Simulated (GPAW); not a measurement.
Runs of GPAW 26.7.0 on Al3Pt2. It takes space group P-3m1 (No. 164, trigonal). Conventional cell: a = 4.207 Å, b = 4.207 Å, c = 5.189 Å, α = 90.00°, β = 90.00°, γ = 120.00°. Pt (site symmetry 3m) is surrounded by 8 Al at 2.49 to 2.69 Å. Around Al (site symmetry 3m) lie 5 Pt at 2.49 to 2.69 Å and 3 Al at 2.87 Å. Al (site symmetry -3m) is surrounded by 6 Pt at 2.58 Å. The cell comes from a database or a generator and needn't be the stable form of this composition.

```csv
level,gap on the mesh (eV),pressure (GPa),relaxed volume (Å³/atom),largest force (eV/Å)
PBEsol+D3(BJ)+ATM,none,0.1,15.58,0.01
PBEsol+D3,none,0.1,15.54,0.01
PBEsol,none,-0.1,(a),0.02
PBEsol+D3(BJ),none,0.1,15.49,0.02
PBEsol+D4,none,0.0,(b),0.01
```

Alike in all rows: task relaxation of cell and atoms; potentials or basis PAW data sets generated in the run's folder for this functional, pw; no spin polarisation; cell relaxed; k mesh 5 × 5 × 4; cutoff (eV) 600; smearing fermi-dirac 0.05 eV.

Task: Estimate the missing entries.

Result: (a) 15.95; (b) 15.69.

Caveats: the real-space grid changes only in steps as the cell moves; pairwise dispersion overbinds metals, which lowers pressure and volume (some runs).

A k mesh can miss the band edges, and the runs leave out spin-orbit coupling on Pt.

A gap of «none» marks a metal or a gap under the smearing width.

Run times: 5 timed runs behind this (inputs of 5 atoms) needed 2.4 to 4 min of wall time each (median 3.3 min), on one thread of AMD EPYC 7R13 (Zen 3). Among them: PBEsol cell relaxation, 2.4 min; PBEsol+D3 cell relaxation, 3 min; PBEsol+D4 cell relaxation, 3.3 min; PBEsol+D3(BJ) cell relaxation, 4 min. This isn't a like-for-like benchmark. The hosts were shared with other jobs.
